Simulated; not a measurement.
**Mo(OMe)5 (C5H15MoO5) (doublet): inputs that go wrong**

Aim: try 2 inputs for Mo(OMe)5 (C5H15MoO5) (doublet) as typed, read how each ends, and find what has to change.

The runs use an electronic-structure code, Gaussian basis; the settings change from run to run.

2 further runs of the same task are left out: 2 set aside as unsound or not needed. Runs told in other sessions of the task aren't counted.

## (1) The relaxed structure

The structure was relaxed beforehand with r2SCAN-D4/def2-SVP. Mo takes a core potential in def2 sets; no spin-orbit term is included.

26 atoms, charge 0, spin multiplicity 2.

Atoms are counted from 1 here; the program's logs count them from 0.

Bond lengths: Mo1–O2 1.941 Å, Mo1–O7 1.925 Å, Mo1–O12 1.888 Å, Mo1–O17 1.861 Å, Mo1–O22 1.887 Å, O2–C3 1.400 Å, C3–H4 1.106 Å, C3–H5 1.105 Å, C3–H6 1.108 Å, O7–C8 1.399 Å, C8–H9 1.107 Å, C8–H10 1.105 Å, C8–H11 1.107 Å, O12–C13 1.413 Å, C13–H14 1.102 Å, C13–H15 1.104 Å, C13–H16 1.104 Å, O17–C18 1.407 Å and more. Angles: O2–Mo1–O7 172.2°, O2–Mo1–O12 87.1°, O2–Mo1–O17 92.4°, O2–Mo1–O22 88.4°, O7–Mo1–O12 89.3°, O7–Mo1–O17 95.4°, O7–Mo1–O22 87.4°, O12–Mo1–O17 118.7°, O12–Mo1–O22 119.6°, O17–Mo1–O22 121.7°, Mo1–O2–C3 131.3°, O2–C3–H4 111.1°, O2–C3–H5 110.2°, O2–C3–H6 110.7°, H4–C3–H5 109.2°, H4–C3–H6 108.0°, H5–C3–H6 107.5°, Mo1–O7–C8 129.2° and more.

## (2) Input 1

File in.yaml:

```yaml
crystal:
  periodic: [false, false, false]
  atoms:
    - {symbol: Mo, position_ang: [-0.089459, 0.127092, -0.191470]}
    - {symbol: O, position_ang: [0.151305, -0.159708, 1.713067]}
    - {symbol: C, position_ang: [1.074944, 0.374837, 2.619368]}
    - {symbol: H, position_ang: [1.998110, 0.697431, 2.103708]}
    - {symbol: H, position_ang: [1.331924, -0.374956, 3.389811]}
    - {symbol: H, position_ang: [0.647988, 1.254704, 3.139205]}
    - {symbol: O, position_ang: [-0.134193, 0.239534, -2.112454]}
    - {symbol: C, position_ang: [-0.909075, -0.487718, -3.021982]}
    - {symbol: H, position_ang: [-1.014047, -1.540090, -2.695241]}
    - {symbol: H, position_ang: [-0.444107, -0.465882, -4.023662]}
    - {symbol: H, position_ang: [-1.923465, -0.051472, -3.105514]}
    - {symbol: O, position_ang: [1.677828, 0.791057, -0.216056]}
    - {symbol: C, position_ang: [2.507705, 1.154024, -1.300520]}
    - {symbol: H, position_ang: [1.976812, 1.058991, -2.261631]}
    - {symbol: H, position_ang: [3.399882, 0.504201, -1.308848]}
    - {symbol: H, position_ang: [2.839564, 2.197763, -1.164943]}
    - {symbol: O, position_ang: [-1.488783, 1.321218, 0.086984]}
    - {symbol: C, position_ang: [-2.244346, 1.687266, 1.216029]}
    - {symbol: H, position_ang: [-3.307420, 1.451440, 1.040901]}
    - {symbol: H, position_ang: [-2.149096, 2.773153, 1.384541]}
    - {symbol: H, position_ang: [-1.893663, 1.142468, 2.110445]}
    - {symbol: O, position_ang: [-0.390661, -1.725956, -0.377119]}
    - {symbol: C, position_ang: [-0.400206, -2.776080, 0.563460]}
    - {symbol: H, position_ang: [0.409680, -3.487548, 0.326204]}
    - {symbol: H, position_ang: [-1.362678, -3.312019, 0.496745]}
    - {symbol: H, position_ang: [-0.264563, -2.393723, 1.588975]}
basis:
  gaussian: {orbitals: def2-mTZVP, fitting: {mean_field: cc-pVTZ-jkfit}, final_grid: {core_spheres: 5, valence_spheres: 4, degree: 11}, point_charges: [{charge: 0.50, position_ang: [6.351, 0.680, 0.754]}]}
magnetization: {spin_polarized: true, initial_magnetization: 1}
hamiltonian: {xc: {name: B2GP-PLYP}}
scf: {lower_state_search: light}
output: {forces: true}
```

Started as:

```
> dft run in.yaml --threads 4 --pin off --events-out ev --progress --plain --max-ram 6963MiB
```

Output:

```text
Functional definition: B2GP-PLYP
  name "B2GP-PLYP"
  cite "Karton, Tarnopolsky, Lamère, Schatz & Martin, J. Phys. Chem. A 112, 12868 (2008) doi:10.1021/jp801805p"
  cite "Becke, Phys. Rev. A 38, 3098 (1988) doi:10.1103/PhysRevA.38.3098"
  cite "Lee, Yang & Parr, Phys. Rev. B 37, 785 (1988) doi:10.1103/PhysRevB.37.785"
  parameter a = 0.65
  parameter c = 0.36
  exchange = (1 - a)*b88_x + a*exact_x
  correlation = (1 - c)*lyp_c + c*(mp2_os + mp2_ss)
Error: <dir> the basis set cc-pVTZ-JKFIT has no functions for Mo
```

Wall time 0.1 s (4 threads of Arm Neoverse V1, shared host).

**Diagnosis.** Refused before any calculation. The fitting set named has no entry for an element of this molecule. Cure: leave the fitting key out, or name a set that covers all elements and suits the basis.

## (3) Input 2

File in.yaml:

```yaml
crystal:
  periodic: [false, false, false]
  atoms:
    - {symbol: Mo, position_ang: [-0.089459, 0.127092, -0.191470]}
    - {symbol: O, position_ang: [0.151305, -0.159708, 1.713067]}
    - {symbol: C, position_ang: [1.074944, 0.374837, 2.619368]}
    - {symbol: H, position_ang: [1.998110, 0.697431, 2.103708]}
    - {symbol: H, position_ang: [1.331924, -0.374956, 3.389811]}
    - {symbol: H, position_ang: [0.647988, 1.254704, 3.139205]}
    - {symbol: O, position_ang: [-0.134193, 0.239534, -2.112454]}
    - {symbol: C, position_ang: [-0.909075, -0.487718, -3.021982]}
    - {symbol: H, position_ang: [-1.014047, -1.540090, -2.695241]}
    - {symbol: H, position_ang: [-0.444107, -0.465882, -4.023662]}
    - {symbol: H, position_ang: [-1.923465, -0.051472, -3.105514]}
    - {symbol: O, position_ang: [1.677828, 0.791057, -0.216056]}
    - {symbol: C, position_ang: [2.507705, 1.154024, -1.300520]}
    - {symbol: H, position_ang: [1.976812, 1.058991, -2.261631]}
    - {symbol: H, position_ang: [3.399882, 0.504201, -1.308848]}
    - {symbol: H, position_ang: [2.839564, 2.197763, -1.164943]}
    - {symbol: O, position_ang: [-1.488783, 1.321218, 0.086984]}
    - {symbol: C, position_ang: [-2.244346, 1.687266, 1.216029]}
    - {symbol: H, position_ang: [-3.307420, 1.451440, 1.040901]}
    - {symbol: H, position_ang: [-2.149096, 2.773153, 1.384541]}
    - {symbol: H, position_ang: [-1.893663, 1.142468, 2.110445]}
    - {symbol: O, position_ang: [-0.390661, -1.725956, -0.377119]}
    - {symbol: C, position_ang: [-0.400206, -2.776080, 0.563460]}
    - {symbol: H, position_ang: [0.409680, -3.487548, 0.326204]}
    - {symbol: H, position_ang: [-1.362678, -3.312019, 0.496745]}
    - {symbol: H, position_ang: [-0.264563, -2.393723, 1.588975]}
basis:
  gaussian: {orbitals: def2-TZVPPP}
magnetization: {spin_polarized: true, initial_magnetization: 1}
hamiltonian: {xc: {name: SVWN5}}
scf: {lower_state_search: off}
```

Same command.

Output:

```text
Error: <dir> can't be read: No such file or directory (os error 2)
```

Wall time 0.05 s (4 threads of Arm Neoverse V1, shared host).

What is wrong: Nothing was computed: the input was turned down at the start. It says: «<dir> can't be read: No such file or directory (os error 2)» No basis of that name is known. Fix: choose a basis that the program's library holds for every element.

## (4) Summary

```
input                 level    ended                                                               cause    time
    1  B2GP-PLYP/def2-mTZVP  refused  the fitting set named has no entry for an element of this molecule   0.1 s
    2     SVWN5/def2-TZVPPP  refused                                      no basis of that name is known  0.05 s
```

**Reading.** 2 refused. A refusal costs next to no computing time.
